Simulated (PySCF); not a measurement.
# SiCl3(SeBu): NMR shifts

Wanted: the NMR shifts of SiCl3(SeBu) (`CCCC[Se][Si](Cl)(Cl)Cl`), by calculation.

The runs use PySCF 2.14.0, with density-fitted response routines of our own; the level of theory stands in each step. All values are computed, except where a source is named. Atoms count from 0, in the outputs and in this text.

**Experimental background.**

From U. Herzog, Habilitationsschrift, TU Bergakademie Freiberg, 2002/2003, for a solution: ²⁹Si shift of Si5 against TMS -12.1 ppm; ⁷⁷Se shift of Se4 against Me2Se 63 ppm.

The results are compared with them further down.

### Step 1. The molecule as given

18 atoms, charge 0, multiplicity 1; geometry from: GFN2-xTB.

Bonds of the start (Å): C0–C1 1.52, C1–C2 1.53, C2–C3 1.52, C3–Se4 1.99, Se4–Si5 2.28, Si5–Cl6 2.03, Si5–Cl7 2.02, Si5–Cl8 2.03, C0–H9 1.09, C0–H10 1.09, C0–H11 1.09, C1–H12 1.09, C1–H13 1.09, C2–H14 1.09, C2–H15 1.09, C3–H16 1.09, C3–H17 1.09.

### Step 2. NMR shieldings: PBE0/pcSseg-1

The job: settings as JSON, then the geometry in Å.

```
{"job": {"kind": "nmr", "xc": "PBE0", "basis": "pcSseg-1"}, "charge": 0, "multiplicity": 1}
C     -2.252840    -1.059756    -0.575825
C     -1.475908     0.052768     0.114499
C     -0.391112     0.628266    -0.790074
C      0.487321     1.650093    -0.093094
Se     1.492863     0.941778     1.468465
Si     2.735582    -0.668914     0.449904
Cl     1.693587    -2.371180     0.082547
Cl     4.261949    -1.114977     1.693512
Cl     3.456000    -0.009824    -1.328623
H     -1.588109    -1.880260    -0.837161
H     -3.030048    -1.444686     0.079564
H     -2.720875    -0.692784    -1.486824
H     -1.010240    -0.343433     1.020508
H     -2.157931     0.851057     0.414613
H      0.224754    -0.184490    -1.180905
H     -0.857545     1.124488    -1.645701
H      1.231809     2.061376    -0.775257
H     -0.108016     2.466796     0.319157
```

Level: GIAO PBE0/pcSseg-1 NMR shielding, non-relativistic, gas phase.

The log of the run:

```text
coarse grid: 75664 points
cycle   1  E = -4228.2007636265  dE = -4.133e-02  |g| = 8.288e-01  |ddm| = 4.056e+00
cycle   2  E = -4228.1578419144  dE =  4.292e-02  |g| = 7.673e-01  |ddm| = 1.288e+00
cycle   3  E = -4228.2752503873  dE = -1.174e-01  |g| = 1.884e-01  |ddm| = 9.466e-01
cycle   4  E = -4228.2845999889  dE = -9.350e-03  |g| = 4.776e-02  |ddm| = 2.540e-01
cycle   5  E = -4228.2850993088  dE = -4.993e-04  |g| = 1.188e-02  |ddm| = 5.695e-02
cycle   6  E = -4228.2851365099  dE = -3.720e-05  |g| = 2.034e-03  |ddm| = 1.424e-02
cycle   7  E = -4228.2851372805  dE = -7.706e-07  |g| = 9.247e-04  |ddm| = 2.370e-03
final grid: 153424 points
cycle   8  E = -4228.2852443007  dE =  1.175e-07  |g| = 1.394e-03  |ddm| = 3.114e-03
cycle   9  E = -4228.2852437233  dE =  5.774e-07  |g| = 2.066e-03  |ddm| = 3.372e-03
cycle  10  E = -4228.2852448076  dE = -1.084e-06  |g| = 9.997e-05  |ddm| = 1.989e-03
cycle  11  E = -4228.2852448099  dE = -2.240e-09  |g| = 1.679e-05  |ddm| = 9.200e-05
cycle  12  E = -4228.2852448099  dE = -6.548e-11  |g| = 5.072e-06  |ddm| = 1.987e-05
converged SCF energy = -4228.2852448099

GIAO shielding tensors (ppm)
atom      isotropic    diamagn.    paramagn.     s11        s22        s33       span
  0 C      170.943     245.994     -75.051    159.386    165.510    187.932     28.546
  1 C      161.799     249.141     -87.342    148.671    164.432    172.293     23.623
  2 C      149.830     250.898    -101.069    139.524    147.509    162.456     22.931
  3 C      146.368     248.479    -102.111    121.768    150.701    166.634     44.866
  4 Se    1670.390    3001.995   -1331.606   1386.121   1557.907   2067.141    681.019
  5 Si     310.911     873.766    -562.855    276.390    312.902    343.442     67.053
  6 Cl     726.358    1149.261    -422.903    618.574    646.289    914.212    295.638
  7 Cl     779.097    1144.582    -365.485    669.656    722.798    944.838    275.182
  8 Cl     776.368    1147.428    -371.060    633.594    751.570    943.941    310.347
  9 H       30.706      30.473       0.233     25.028     31.534     35.556     10.529
 10 H       30.422      28.265       2.157     25.725     27.127     38.413     12.688
 11 H       30.764      29.141       1.623     26.245     28.277     37.770     11.525
 12 H       29.336      32.653      -3.317     23.955     29.233     34.822     10.867
 13 H       30.639      31.884      -1.245     25.157     29.812     36.947     11.790
 14 H       30.236      34.742      -4.506     25.255     31.014     34.440      9.185
 15 H       29.944      32.277      -2.333     24.639     28.564     36.627     11.988
 16 H       28.128      30.864      -2.737     22.403     27.409     34.571     12.168
 17 H       29.254      30.835      -1.581     22.866     27.373     37.522     14.657
```

Wall time 72 s (1 thread, shared host).

The references, computed at this level on geometries of the same kind, shield at (ppm): ¹H TMS 31.72, ¹³C TMS 186.9, ²⁹Si TMS 349.2, ⁷⁷Se Me2Se 1758, ³⁵Cl HCl 950. Their shielding less the atom's gives the shift. The references are single molecules in the gas phase. Atoms listed in one row are averaged.

```
        atoms                          environment  σ (ppm)  δ (ppm)   measured
           C3                 sp3 CH2 bonded to Se    146.4     40.6          –
           C2                              sp3 CH2    149.8     37.1          –
           C1                              sp3 CH2    161.8     25.1          –
           C0                        methyl carbon    170.9     16.0          –
     H16, H17  hydrogen on an sp3 CH2 bonded to Se    28.69     3.03          –
     H12, H13               hydrogen on an sp3 CH2    29.99     1.73          –
     H14, H15               hydrogen on an sp3 CH2    30.09     1.63          –
 H9, H10, H11          hydrogen on a methyl carbon    30.63     1.09          –
          Se4             selenium bonded to C, Si     1670       88     63 [b]
          Si5           silicon bonded to 3 Cl, Se    310.9     38.2  -12.1 [a]
Cl6, Cl7, Cl8                chlorine bonded to Si      761      189          –
```

Measured data from: [a] solution; U. Herzog, Habilitationsschrift, TU Bergakademie Freiberg, 2002/2003, against TMS; [b] solution; U. Herzog, Habilitationsschrift, TU Bergakademie Freiberg, 2002/2003, against Me2Se.

The run also stored atomic charges by several schemes (e):

```
        atoms  Mulliken    IAO  Hirshfeld  ESP fit
           C0     -0.26  -0.42      -0.12    -0.51
           C1     -0.27  -0.25      -0.07     0.21
           C2     -0.25  -0.25      -0.07     0.10
           C3     -0.27  -0.34      -0.07    -0.53
          Se4     -0.31  -0.08      -0.01    -0.05
          Si5      0.93   0.89       0.31     0.04
Cl6, Cl7, Cl8     -0.25  -0.28      -0.09    -0.03
```

Mayer bond orders: C0–C1 1.07, C1–C2 1.01, C2–C3 1.03, C3–Se4 1.00, Se4–Si5 1.02, Si5–Cl6 1.03, Si5–Cl7 1.05, Si5–Cl8 1.02.

### Step 3. Summary of results

```
                                                                quantity                                value
                                  ¹³C shifts against TMS (PBE0/pcSseg-1)           40.6, 37.1, 25.1, 16.0 ppm
  ¹H shifts against TMS (PBE0/pcSseg-1, means over atoms taken as alike)           3.03, 1.73, 1.63, 1.09 ppm
                               ⁷⁷Se shifts against Me2Se (PBE0/pcSseg-1)                               88 ppm
                                 ²⁹Si shifts against TMS (PBE0/pcSseg-1)                             38.2 ppm
³⁵Cl shifts against HCl (PBE0/pcSseg-1, means over atoms taken as alike)                              189 ppm
                                measured, and computed on the same scale  Si5 δ -12.1, 38.2; Se4 δ 63, 88 ppm
```

**Reading.** At PBE0/pcSseg-1: The largest span, 681 ppm, is at Se4, where the paramagnetic term is -1332 ppm. The one measured ²⁹Si shift is missed by +50.3 ppm (computed less measured, unscaled). The one measured ⁷⁷Se shift is missed by +25 ppm (computed less measured, unscaled). Vibration, temperature and solvent are missing from the calculation, and it holds one conformer, so part of the miss against the measured shifts is not the functional's. Spin-orbit coupling is left out, which matters for shieldings and couplings at and beside the heavy atoms.
